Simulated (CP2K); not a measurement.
Runs of CP2K 2026.2 on Si. Symmetry: Fd-3m, No. 227, cubic system. The conventional cell has a = 5.444 Å, b = 5.444 Å, c = 5.444 Å, α = 90.00°, β = 90.00°, γ = 90.00°. Around Si (site symmetry -43m) lie 4 Si at 2.36 Å. 

| level | potentials or basis | smearing | NGRIDS | basis sets | potentials | points a segment of the path (NPOINTS) | bands added on the path | gap on the mesh (eV) | pressure (GPa) |
| --- | --- | --- | --- | --- | --- | --- | --- | --- | --- |
| PBEsol | POTENTIAL_UZH Si GTH-PBE-q4; TZVP-MOLOPT-PBE-GTH basis | fermi-dirac 0.05 eV | 5 | Si TZVP-MOLOPT-PBE-GTH-q4 | Si GTH-PBE-q4 of POTENTIAL_UZH | 8 | 6 | 0.59 | (a) |
| TB-mBJ | POTENTIAL_UZH Si GTH-PBE-q4; TZVP-MOLOPT-PBE-GTH basis | fermi-dirac 0.1 eV | 4 | Si TZVP-MOLOPT-PBE-GTH-q4 | Si GTH-PBE-q4 of POTENTIAL_UZH | 8 | 4 | 1.23 | - |
| LDA | GTH_POTENTIALS Si GTH-PADE-q4; TZVP-MOLOPT-PBE-GTH basis | fermi-dirac 0.0259 eV | 4 | Si TZVP-MOLOPT-PBE-GTH-q4 | Si GTH-PADE-q4 of GTH_POTENTIALS | 10 | 2 | 0.65 | -2.8 |
| r2SCAN | POTENTIAL_UZH Si GTH-SCAN-q4; TZVP-MOLOPT-SCAN-GTH basis | fermi-dirac 0.05 eV | 5 | Si TZVP-MOLOPT-SCAN-GTH-q4 | Si GTH-SCAN-q4 of POTENTIAL_UZH | 10 | 4 | (b) | -1.0 |

Alike in all rows: task band structure; no spin polarisation; cell as given; k mesh 8 × 8 × 8.

**Question.** Fill in the values left out.

**Answer.** (a) 0.5; (b) 0.94.

Caveats: the basis of atomic orbitals isn't converged, which shifts pressures, moduli and gaps; the potentials were made for another functional, which shifts forces and pressure (some runs); this is a model potential without an energy functional, so only levels have meaning (some runs).

Wall-clock times with 2 atoms in the input: LDA band structure, 23 s; PBEsol band structure, 23 s; r2SCAN band structure, 56 s; TB-mBJ band structure, 88 s. They ran on one thread of Arm Neoverse V1. Launch command: `OMP_NUM_THREADS=1 cp2k.psmp -i si_bands.inp -o si_bands.out`. This isn't a like-for-like benchmark. The hosts were shared with other jobs, which can slow a run.
